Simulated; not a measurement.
# HfO2: interstitial Si, part 2 of 4

Aim: put interstitial Si into a supercell of HfO2 (P2_1/c host), relax it, and see where its spin, its levels and any extra charge sit.

DFT PBE, scalar-relativistic, plane waves, PAW. Earlier steps stand in the parts before.

## (4) The neutral defect

input.yaml reads:

```yaml
crystal:
  lattice:
    - [4.259337, -5.1857, 5.213867]
    - [-4.259337, -5.1857, -5.213867]
    - [5.976663, 5.1857, -5.213867]
  atoms:
    - { symbol: Hf, position: [0.1500992402, 0.8890380729, 0.0646000508] }
    - { symbol: Hf, position: [0.1134417375, 0.3773796729, 0.5325145153] }
    - { symbol: Hf, position: [0.6126204242, 0.3759129229, 0.0261027033] }
    - { symbol: Hf, position: [0.6153002883, 0.8726405581, 0.5299272172] }
    - { symbol: Hf, position: [0.5743997979, 0.5809323483, 0.706144471] }
    - { symbol: Hf, position: [0.6031011786, 0.0932061363, 0.2229695273] }
    - { symbol: Hf, position: [0.0883915618, 0.0836382038, 0.7044413229] }
    - { symbol: Hf, position: [0.0859103339, 0.5836893124, 0.2162005857] }
    - { symbol: Hf, position: [0.3883601828, 0.1317301839, 0.4749703971] }
    - { symbol: Hf, position: [0.3821779082, 0.6334028366, 0.9670484619] }
    - { symbol: Hf, position: [0.8675455501, 0.6209182274, 0.4504141976] }
    - { symbol: Hf, position: [0.878533278, 0.1224696964, 0.9655122003] }
    - { symbol: Hf, position: [0.9110444793, 0.4146270556, 0.7883091089] }
    - { symbol: Hf, position: [0.9114642963, 0.9161791994, 0.2811752199] }
    - { symbol: Hf, position: [0.40699096, 0.9200572181, 0.7823974453] }
    - { symbol: Hf, position: [0.4003670141, 0.4155671852, 0.2745628049] }
    - { symbol: O, position: [0.3705484505, 0.8989170793, 1.002446974] }
    - { symbol: O, position: [0.3366856301, 0.3802266318, 0.4799877071] }
    - { symbol: O, position: [0.8399231866, 0.3813041456, 0.9763206327] }
    - { symbol: O, position: [0.8366288118, 0.8813398138, 0.4709085043], spin: 0.2 }
    - { symbol: O, position: [0.1552868626, 0.8648331077, 0.2832711565] }
    - { symbol: O, position: [0.1438874451, 0.3658677533, 0.7660637488] }
    - { symbol: O, position: [0.6406528785, 0.3609334737, 0.2546102007] }
    - { symbol: O, position: [0.6469653522, 0.8588811928, 0.7651741998] }
    - { symbol: O, position: [0.158563175, 0.1268969023, 0.5210770455] }
    - { symbol: O, position: [0.1585611774, 0.6215971811, 0.0265756076] }
    - { symbol: O, position: [0.6315083323, 0.6075562695, 0.4977782937] }
    - { symbol: O, position: [0.6587728961, 0.1246287966, 0.0151937112] }
    - { symbol: O, position: [0.3626769409, 0.1486820515, 0.2449866481] }
    - { symbol: O, position: [0.3428645662, 0.6429311515, 0.729811271] }
    - { symbol: O, position: [0.8456981117, 0.6375061125, 0.2188000626] }
    - { symbol: O, position: [0.8579224132, 0.1363698829, 0.7345424177] }
    - { symbol: O, position: [0.8571959032, 0.6688655633, 0.8585504399] }
    - { symbol: O, position: [0.8733754265, 0.1591979447, 0.3602714529] }
    - { symbol: O, position: [0.3610062175, 0.160737031, 0.8650122726] }
    - { symbol: O, position: [0.3604222767, 0.6635902262, 0.3657246776] }
    - { symbol: O, position: [0.5338291695, 0.500610735, 0.8757142055] }
    - { symbol: O, position: [0.5454133892, 0.003017518, 0.3838689677] }
    - { symbol: O, position: [0.0540321723, 0.0017607207, 0.8902537541], spin: 0.2 }
    - { symbol: O, position: [0.0368297255, 0.4985650839, 0.3800241036] }
    - { symbol: O, position: [0.6333474984, 0.3450678322, 0.6405972917] }
    - { symbol: O, position: [0.6385154038, 0.8399035494, 0.1311937032] }
    - { symbol: O, position: [0.1433033904, 0.8469775115, 0.610221839], spin: 0.2 }
    - { symbol: O, position: [0.1250766953, 0.3377502105, 0.1296509154] }
    - { symbol: O, position: [0.9217972917, 0.4704141782, 0.5919223806] }
    - { symbol: O, position: [0.9637185254, 1.000140772, 0.1168182622] }
    - { symbol: O, position: [0.4731051669, 1.012767722, 0.6273178703] }
    - { symbol: O, position: [0.4520337808, 0.5029185608, 0.1122935361] }
    - { symbol: Si, position: [0.9821635117, 0.7568615657, 0.7602196416], spin: 0.2 }
magnetization:
  spin_polarized: true
basis:
  ecutwfc: 420
  fft_grid_basis: typed
kpoints:
  mp_grid: { grid: [2, 2, 2] }
hamiltonian:
  xc: pbe
  pseudopotentials: { kind: paw }
scf:
  occupations: { method: gaussian, width: 0.05 }
output:
  forces: true
  stress: false
  eigenvalues: true
  bader: true
  write_density: true
  volumetric_format: npy
  populations: true
```

Run with:

```bash
$ dft run input.yaml --threads 4 --pin off --max-ram 10240MiB --backend cpu --events-out ev --progress --plain --runs-dir out
```

Standard output:

```text
Warning: RAYON_NUM_THREADS=4 ignored (pool sized by the plan → 4); use --threads N
[... 10 set-up lines as earlier in the session ...]
Crystal: 49 atoms, lattice volume = 553.513 Å³
Basis set: ecut = 420 eV, 10821 PW (Γ), exchange–correlation on 120×120×128 points (8 copies of the dense FFT grid, shifted against one another)
Bands: 368, of which v1, the nominal top of the filled ones, is band 306 counted from 1 (305 counted from 0)
[... 2 set-up lines as earlier in the session ...]
Magnetic group: BNS 1.1 (UNI 1), of the structure as read, at distance tolerance 8.2e-5 Å
k-points: 8
[... 7 set-up lines as earlier in the session ...]
Initial density: superposition of atomic densities (chi_scale 0.1, normalization cell, long waves kept (reshape's long-wave potential 0.10 eV rms))
Starting moments: Σ|m| = 0.8 μB on 4 of 49 sites
[... 2 set-up lines as earlier in the session ...]
SCF iter   1: F=—  HF=-270423.721498 eV  |F-HF|=—  |Δ(HF+E_count)|=         —  Δρ=4.70e-2 (↑4.70e-2 ↓4.48e-2)  dr2=4.66e1  dr2_m=8.74e-2  M=0.000 μB ∫|m|=0.117 μB  β_m=0.30  ethr=3.10e-3  ⟨swp⟩=5.8  Hψ=18085  notcnv=0  defer=464
Mixer restart at iter 1: flushing history
preconditioner: auto → Resta (q_TF=auto, 2.774 Å⁻¹)  ε∞=5.1  [insulator: Δε(μ)=1.351 eV  Ē_g=18.815 eV  σ=0.050 eV  W_gap=1.00  n_scr=206 (ndim 8)  ℏωp=38.0 eV  f_vac=0.004  D(μ)=0.00/eV (n_scr^D=0)  ε∞_Penn≈5.1]
spin=Collinear: Resta preconditioning applied to the charge; magnetization (m = ρ↑ − ρ↓) channel mixes plain (no charge-response kernel on spin).
SCF iter   2: F=—  HF=-270415.612312 eV  |F-HF|=—  |Δ(HF+E_count)|=    8.11e0  Δρ=2.83e-2 (↑2.83e-2 ↓2.78e-2)  dr2=1.76e1  dr2_m=4.72e-2  M=0.000 μB ∫|m|=0.086 μB  β_m=0.48  ethr=3.10e-3  ⟨swp⟩=3.0  Hψ=11521  notcnv=0  defer=884
SCF iter   3: F=—  HF=-270415.832990 eV  |F-HF|=—  |Δ(HF+E_count)|=   2.21e-1  Δρ=1.25e-2 (↑1.19e-2 ↓1.25e-2)  dr2=3.70e0  dr2_m=6.61e-3  M=0.000 μB ∫|m|=0.057 μB  β_m=0.57  ethr=2.88e-3  ⟨swp⟩=2.6  Hψ=9623  notcnv=0  defer=884
SCF iter   4: F=—  HF=-270416.774253 eV  |F-HF|=—  |Δ(HF+E_count)|=   9.41e-1  Δρ=4.46e-3 (↑4.46e-3 ↓4.42e-3)  dr2=4.36e-1  dr2_m=6.33e-5  M=0.000 μB ∫|m|=0.010 μB  β_m=0.64  ethr=6.05e-4  ⟨swp⟩=2.8  Hψ=11821  notcnv=0  defer=876
SCF iter   5: F=—  HF=-270416.810555 eV  |F-HF|=—  |Δ(HF+E_count)|=   3.63e-2  Δρ=1.85e-3 (↑1.85e-3 ↓1.84e-3)  dr2=8.68e-2  dr2_m=6.78e-6  M=0.000 μB ∫|m|=0.003 μB  β_m=0.77  ethr=7.13e-5  ⟨swp⟩=2.0  Hψ=9361  notcnv=0  defer=876
SCF iter   6: F=—  HF=-270416.843287 eV  |F-HF|=—  |Δ(HF+E_count)|=   3.27e-2  Δρ=7.93e-4 (↑7.93e-4 ↓7.88e-4)  dr2=1.17e-2  dr2_m=6.73e-7  M=0.000 μB ∫|m|=0.001 μB  β_m=0.67  ethr=1.42e-5  ⟨swp⟩=2.0  Hψ=10676  notcnv=0  defer=876
SCF iter   7: F=—  HF=-270416.839957 eV  |F-HF|=—  |Δ(HF+E_count)|=   3.33e-3  Δρ=3.61e-4 (↑3.58e-4 ↓3.61e-4)  dr2=3.31e-3  dr2_m=4.29e-7  M=0.000 μB ∫|m|=0.001 μB  β_m=0.84  ethr=1.91e-6  ⟨swp⟩=3.0  Hψ=10732  notcnv=0  defer=876
SCF iter   8: F=—  HF=-270416.843755 eV  |F-HF|=—  |Δ(HF+E_count)|=   3.80e-3  Δρ=1.85e-4 (↑1.81e-4 ↓1.85e-4)  dr2=7.09e-4  dr2_m=1.97e-7  M=0.000 μB ∫|m|=0.000 μB  β_m=0.73  ethr=5.41e-7  ⟨swp⟩=2.0  Hψ=10784  notcnv=0  defer=876
SCF iter   9: F=—  HF=-270416.843737 eV  |F-HF|=—  |Δ(HF+E_count)|=   1.87e-5  Δρ=6.49e-5 (↑6.41e-5 ↓6.49e-5)  dr2=8.93e-5  dr2_m=1.12e-7  M=0.000 μB ∫|m|=0.000 μB  β_m=0.78  ethr=1.16e-7  ⟨swp⟩=2.0  Hψ=10768  notcnv=0  defer=876
SCF iter  10: F=—  HF=-270416.843799 eV  |F-HF|=—  |Δ(HF+E_count)|=   6.26e-5  Δρ=3.25e-5 (↑3.25e-5 ↓3.17e-5)  dr2=1.98e-5  dr2_m=1.19e-8  M=0.000 μB ∫|m|=0.000 μB  β_m=0.88  ethr=1.46e-8  ⟨swp⟩=2.0  Hψ=10560  notcnv=0  defer=876
SCF iter  11: F=—  HF=-270416.843818 eV  |F-HF|=—  |Δ(HF+E_count)|=   1.88e-5  Δρ=1.74e-5 (↑1.70e-5 ↓1.74e-5)  dr2=5.80e-6  dr2_m=8.12e-10  M=0.000 μB ∫|m|=0.000 μB  β_m=0.80  ethr=3.24e-9  ⟨swp⟩=2.0  Hψ=10720  notcnv=0  defer=876
SCF iter  12: F=—  HF=-270416.843818 eV  |F-HF|=—  |Δ(HF+E_count)|=   3.38e-7  Δρ=5.43e-6 (↑5.39e-6 ↓5.43e-6)  dr2=6.22e-7  dr2_m=6.78e-11  M=0.000 μB ∫|m|=0.000 μB  β_m=0.80  ethr=9.48e-10  ⟨swp⟩=2.0  Hψ=10768  notcnv=0  defer=876
SCF iter  13: F=—  HF=-270416.843819 eV  |F-HF|=—  |Δ(HF+E_count)|=   4.31e-7  Δρ=3.69e-6 (↑3.69e-6 ↓3.68e-6)  dr2=2.62e-7  dr2_m=8.47e-12  M=0.000 μB ∫|m|=0.000 μB  β_m=0.65  ethr=1.02e-10  ⟨swp⟩=2.6  Hψ=10798  notcnv=0  defer=876
SCF iter  14: F=-270416.843819 eV  HF=-270416.843819 eV  |F-HF|=2.93e-8  |Δ(HF+E_count)|=   1.06e-7  Δρ=1.48e-6 (↑1.46e-6 ↓1.48e-6)  dr2=4.95e-8  dr2_m=3.38e-12  M=0.000 μB ∫|m|=0.000 μB  ethr=1.63e-11  ⟨swp⟩=11.0  Hψ=29105  notcnv=0
SCF 1 converged in 14 iterations: F = -270416.843819 eV  dr2 = 4.95e-8
WARN: the starting moments were not kept: the SCF closed with an absolute magnetisation of 2.5e-6 μB, where they sum to 0.8 μB in size (4 sites). That is at most 0.1 of that sum. Measured as dr2_m measures the in/out step, that magnetisation stands 2.5e-13 eV from none, at or under the dr2_threshold of 1.0e-7 eV: it is no larger than a step whose dr2_m would equal this threshold. The system may hold no moment; this SCF shows only that its start led to no more than that. To try another start: raise the starting moments (crystal.atoms[].spin, magnetization.per_species, magnetization.initial_magnetization, or on a non-collinear deck that types none of these the spinor_matrix: blocks that start its atoms; where the total moment is fixed, keep their sum and leave initial_magnetization as it is; typed ones take the place of any that the run laid by itself, positive ones on a crystal's lanthanoids without a Hubbard term where scf.initial_density.shell_occupations: [] is typed) or, if the notice of its spin-set hold's release reads "site moments contracting" or "site moments show no strong build", lengthen the hold (scf.mixing.spin_hold: { on: { confirm: 4 } }). Each may lead to a state that holds a moment. A second SCF, from the converged charge density, with the starting moments and any scf.initial_density.shell_occupations laid on it anew, would have followed, and was not run: the deck does not ask for one (magnetization.retry_lost_moments is false, the default). To let it run, set magnetization.retry_lost_moments: true and run the deck again, where that key's refused combinations let it; where memory then withholds it, that run's warning says so.
SCF converged after 14 iterations
Magnetization: 0.0000 μB (306.0000 up, 306.0000 down)
Absolute magnetization: 0.0000 μB (∫|ρ↑−ρ↓|, with the PAW one-centre terms)
Spin contamination: 0.0000 ħ² per cell (⟨S²⟩ above its minimum at these occupations)
Per-site moments (μB) at R_I (Å): [(2.939688770482163e-8, 0.8718220766023207), (9.67914927532262e-10, 0.8326593627320099), (2.458575623292979e-9, 0.8438987336427721), (-1.028525219969607e-8, 0.8434665372021565), (2.237934157208888e-10, 0.8378803862425906), (2.4192752174302747e-9, 0.8296300223183954), (-2.9141055206818166e-8, 0.8461882055651093), (2.769417835479656e-9, 0.8368015611465917), (3.1855852782545046e-9, 0.8308332830948706), (4.204085717079713e-10, 0.8431956386232169), (-1.3636621146982178e-8, 0.8827886676034175), (-5.3041996594666725e-9, 0.8356919265546772), (-7.403602413592353e-9, 0.8554409677548186), (-4.448511170990583e-9, 0.8386900923918317), (-1.376857178286656e-8, 0.8379585371345548), (1.5135364119850973e-9, 0.8388193412228079), (-1.7274917474442732e-8, 0.8494885754241849), (4.568059604291662e-9, 0.8713578761408658), (7.485389685468475e-10, 0.882007386913856), (1.4295952870084852e-7, 0.8807103051009401), (-3.0657434214553566e-9, 0.8775007267829115), (-2.5911795665503935e-9, 0.8911633427877301), (8.549725600768858e-10, 0.8753508603786255), (-4.056186608945237e-9, 0.8709365524821622), (-2.4359773037919776e-9, 0.8783142685600378), (-9.590517435686578e-9, 0.8884968034948653), (-1.9835614591751612e-8, 0.8502176625694413), (1.7715173438034927e-9, 0.8600143517990398), (-2.7085563012754104e-9, 0.8718220766023207), (-4.280618945432168e-9, 0.8760048792349348), (-1.343475067332315e-9, 0.8735594388259216), (-6.069171238359519e-9, 0.8840957765547218), (2.3674652880246244e-8, 0.7480527256696217), (-6.657365188347301e-9, 0.8296300223183954), (-1.3748066282232665e-8, 0.8438987336427721), (-5.383743289859074e-9, 0.8404675157538407), (-5.168180423429656e-9, 0.8378803862425906), (-6.13645585641051e-9, 0.8459736926133967), (1.3115539936171203e-7, 0.7646445904627959), (-7.47887859541995e-9, 0.8368015611465917), (-5.158503491195749e-9, 0.8308332830948706), (-8.70664049004109e-9, 0.8386900923918317), (1.4650158038881622e-7, 0.8379585371345548), (-6.600894776347233e-9, 0.8356919265546772), (-2.1821281548372935e-9, 0.8599892806181183), (-1.3891175568490526e-8, 0.8409648276926767), (-5.185230865049156e-9, 0.8423144359756243), (-5.449910204961068e-9, 0.8388193412228079), (4.709596560713722e-9, 0.7480527256696217)]
Free energy (F): -270416.843819 eV
Harris-Foulkes:  -270416.843819 eV  (|F-HF|=2.93e-8)
Internal energy: -270416.843819 eV  (E = F + TS)
E sigma→0 (E₀):  -270416.843819 eV
Fermi energy:    17.953437 eV
--- Per-component energies (eV) ---
  E_band       = 314.962034
  E_kinetic    = 12434.105935
  E_local      = -97799.767512  (includes V_loc(G=0)·N_el)
  E_nonlocal   = -18319.662433
  E_hartree    = 44849.714813
  E_xc         = -7231.558224
  E_vxc        = -7339.411552  (∫ρ·V_xc dr)
  E_paw        = -116414.714823  (= ΣΔE_a)
  E_vpaw       = 21640.188920  (= ΣTr[D̂ρ^β])
  E_aug_tail   = 0.079504  (compensation charges beyond the density's cutoff)
  E_ewald      = -87935.041078
  E_smearing   = -0.000000  (= −TS)
  E_closure    = -0.000000  (closes the sum)
  Σ components = -270416.843819   (vs F -270416.843819, Δ=0.00e0)
--- Forces (eV/Å), atoms counted from 1 ---
  atom   1  Hf    -0.02229491    -0.03413684     0.01275142
  atom   2  Hf     0.00326680     0.00380697    -0.01196510
  atom   3  Hf     0.00025597     0.01116960    -0.00729584
  atom   4  Hf     0.00965147    -0.01233623    -0.00020949
  atom   5  Hf     0.01641764    -0.01275415     0.00153784
  atom   6  Hf     0.00347408     0.00237928     0.00193313
  atom   7  Hf    -0.00138108     0.00774794     0.00519626
  atom   8  Hf    -0.00920630    -0.02704206    -0.00056861
  atom   9  Hf    -0.01332317    -0.00414807    -0.00291763
  atom  10  Hf    -0.00499707    -0.00020012    -0.00112733
  atom  11  Hf     0.01806623     0.01605981     0.00071128
  atom  12  Hf     0.00976206    -0.01079481     0.00052686
  atom  13  Hf     0.00497272    -0.01150738     0.00474366
  atom  14  Hf    -0.01285928    -0.00348452    -0.00198533
  atom  15  Hf     0.00791806     0.01627896     0.00685160
  atom  16  Hf     0.00419552     0.01206500     0.00461716
  atom  17  O      0.01833801    -0.02452576    -0.01001006
  atom  18  O     -0.00233006    -0.01349926     0.01515928
  atom  19  O     -0.00011980     0.00348443    -0.00519061
  atom  20  O     -0.00957720     0.00290110     0.00500678
  atom  21  O      0.01305182     0.02065943    -0.00124300
  atom  22  O     -0.00448222     0.00147664     0.01156637
  atom  23  O     -0.00552151    -0.00348060    -0.00644309
  atom  24  O     -0.00906309    -0.00728606     0.00590793
  atom  25  O      0.00447024     0.00667193    -0.01153890
  atom  26  O      0.00995977     0.01087552     0.00874121
  atom  27  O      0.01430662    -0.02260513     0.00079169
  atom  28  O     -0.00074241    -0.00565240     0.00388923
  atom  29  O      0.00699515    -0.00209107    -0.01233119
  atom  30  O     -0.00529971    -0.00269009     0.00491698
  atom  31  O     -0.00239199     0.00721742     0.00673590
  atom  32  O     -0.00894210     0.00811262     0.00876620
  atom  33  O     -0.03272226     0.01188082    -0.00945299
  atom  34  O      0.00887097    -0.00245505    -0.00053818
  atom  35  O     -0.00024419    -0.00284551     0.00247713
  atom  36  O      0.00085773     0.00432810     0.00200127
  atom  37  O      0.00435659     0.01260071    -0.00741364
  atom  38  O      0.00311398     0.00104651     0.00035762
  atom  39  O     -0.01329561     0.00471244    -0.00398201
  atom  40  O     -0.00025232    -0.00148798    -0.00678212
  atom  41  O     -0.00491647     0.00366389     0.00179383
  atom  42  O      0.00147155     0.00274342     0.00819760
  atom  43  O     -0.00322177     0.01801418    -0.00653907
  atom  44  O      0.00064432    -0.00280571    -0.01125536
  atom  45  O     -0.01785607    -0.01309386     0.00441505
  atom  46  O     -0.00774920     0.00236526    -0.00395911
  atom  47  O      0.00382504     0.00418405     0.00146908
  atom  48  O     -0.00190118    -0.00495629     0.00212249
  atom  49  Si     0.02648257     0.02942860    -0.01047160
  max |Σ_I F_I| component: 3.54e-5 eV/Å
--- Band table (eV; the first three rows and the last of 16) ---
[... 4 lines left out ...]
--- Löwdin populations: 49 sites ---
  site symbol       q [e]    m [muB]
     0     Hf     24.8611     0.0000
     1     Hf     24.5886    -0.0000
     2     Hf     24.5773    -0.0000
     3     Hf     24.5919    -0.0000
     4     Hf     24.6075    -0.0000
     5     Hf     24.5883    -0.0000
     6     Hf     24.6000    -0.0000
     7     Hf     24.6118    -0.0000
     8     Hf     24.5854    -0.0000
     9     Hf     24.5917    -0.0000
    10     Hf     24.8153    -0.0000
    11     Hf     24.5713    -0.0000
    12     Hf     24.5935    -0.0000
    13     Hf     24.6065    -0.0000
    14     Hf     24.5927    -0.0000
    15     Hf     24.5911    -0.0000
    16      O      6.6422    -0.0000
    17      O      6.6754     0.0000
    18      O      6.6778     0.0000
    19      O      6.6704     0.0000
    20      O      6.6624     0.0000
    21      O      6.6744     0.0000
    22      O      6.6662     0.0000
    23      O      6.6837     0.0000
    24      O      6.6668     0.0000
    25      O      6.6670    -0.0000
    26      O      6.6546    -0.0000
    27      O      6.6810     0.0000
    28      O      6.6567     0.0000
    29      O      6.6776     0.0000
    30      O      6.6707     0.0000
    31      O      6.6735    -0.0000
    32      O      6.6573     0.0000
    33      O      6.6243     0.0000
    34      O      6.6418    -0.0000
    35      O      6.6417     0.0000
    36      O      6.6370     0.0000
    37      O      6.6492     0.0000
    38      O      6.6508     0.0000
    39      O      6.6353     0.0000
    40      O      6.6366     0.0000
    41      O      6.6421    -0.0000
    42      O      6.6409     0.0000
    43      O      6.6408     0.0000
    44      O      6.6359     0.0000
    45      O      6.6460    -0.0000
    46      O      6.6341     0.0000
    47      O      6.6412     0.0000
    48     Si      3.4767    -0.0000
  spilling = 0.002605 (of n_electrons = 612.000000)
--- Bader charges: 49 sites ---
  site symbol  charge [e]  shift [e]    m [muB]
     0     Hf      2.3625     0.0039     0.0000
     1     Hf      2.6373     0.0057     0.0000
     2     Hf      2.6435     0.0055     0.0000
     3     Hf      2.6284     0.0054     0.0000
     4     Hf      2.6189     0.0056     0.0000
     5     Hf      2.6312     0.0059     0.0000
     6     Hf      2.6140     0.0050     0.0000
     7     Hf      2.6261     0.0058     0.0000
     8     Hf      2.6322     0.0056     0.0000
     9     Hf      2.6286     0.0054     0.0000
    10     Hf      2.4432     0.0029     0.0000
    11     Hf      2.6431     0.0055     0.0000
    12     Hf      2.6161     0.0050     0.0000
    13     Hf      2.6309     0.0059     0.0000
    14     Hf      2.6239     0.0054     0.0000
    15     Hf      2.6302     0.0060     0.0000
    16      O     -1.3352     0.0027     0.0000
    17      O     -1.3367     0.0023     0.0000
    18      O     -1.3400     0.0022     0.0000
    19      O     -1.3475     0.0021     0.0000
    20      O     -1.3406     0.0024     0.0000
    21      O     -1.3409     0.0021     0.0000
    22      O     -1.3355     0.0025     0.0000
    23      O     -1.3467     0.0021     0.0000
    24      O     -1.3344     0.0024     0.0000
    25      O     -1.3523     0.0022     0.0000
    26      O     -1.3352     0.0025     0.0000
    27      O     -1.3401     0.0022     0.0000
    28      O     -1.3343     0.0026     0.0000
    29      O     -1.3497     0.0022     0.0000
    30      O     -1.3428     0.0023     0.0000
    31      O     -1.3407     0.0021     0.0000
    32      O     -1.4619     0.0016     0.0000
    33      O     -1.2918     0.0039     0.0000
    34      O     -1.2962     0.0034     0.0000
    35      O     -1.2904     0.0033     0.0000
    36      O     -1.2928     0.0034     0.0000
    37      O     -1.3003     0.0032     0.0000
    38      O     -1.4501     0.0011     0.0000
    39      O     -1.2929     0.0035     0.0000
    40      O     -1.2884     0.0034     0.0000
    41      O     -1.2858     0.0033     0.0000
    42      O     -1.2940     0.0027     0.0000
    43      O     -1.2984     0.0035     0.0000
    44      O     -1.3133     0.0023     0.0000
    45      O     -1.2938     0.0033     0.0000
    46      O     -1.2905     0.0034     0.0000
    47      O     -1.2934     0.0034     0.0000
    48     Si      0.8766     0.0046     0.0000
  estimated error of the sums over rays = 6.1e-4 e
```

Run time: 5.6 min. Hardware: 4 threads of Arm Neoverse V1, shared host; peak memory 5.1 GiB.

Density of the defect cell less that of the perfect one in a lattice plane of the grid's cell (edges 8.50 and 9.48 Å, at 0.911 of the third edge), which holds Hf and O.

Ten even steps from '0' (-8.11 e/Å³) to '9' (2.15 e/Å³):
```
7776777778777777777777
7777777778877766787777
7777777789877767888777
7778777899777778888877
7788877876677788888877
7788777777777788888877
7777777777877788888777
7777777788987788887777
7777777789987756777777
7777777788877304777777
7777777777776568877788
7777777777777898777777
7788887777877777777766
7778877778877777777767
8777777777777777778999
7777777777777788878888
7777777777777787777777
7777777777777777777776
7777777777777777777777
7777777777777777777777
```
Columns run along the first of these edges and rows up along the second, over one cell in 22 and 20 even steps from the bottom left corner. Atoms in the plane (fractional): Hf at (0.41, 0.79), Hf at (0.92, 0.28), O at (0.47, 0.59).

[end of part 2 of 4]
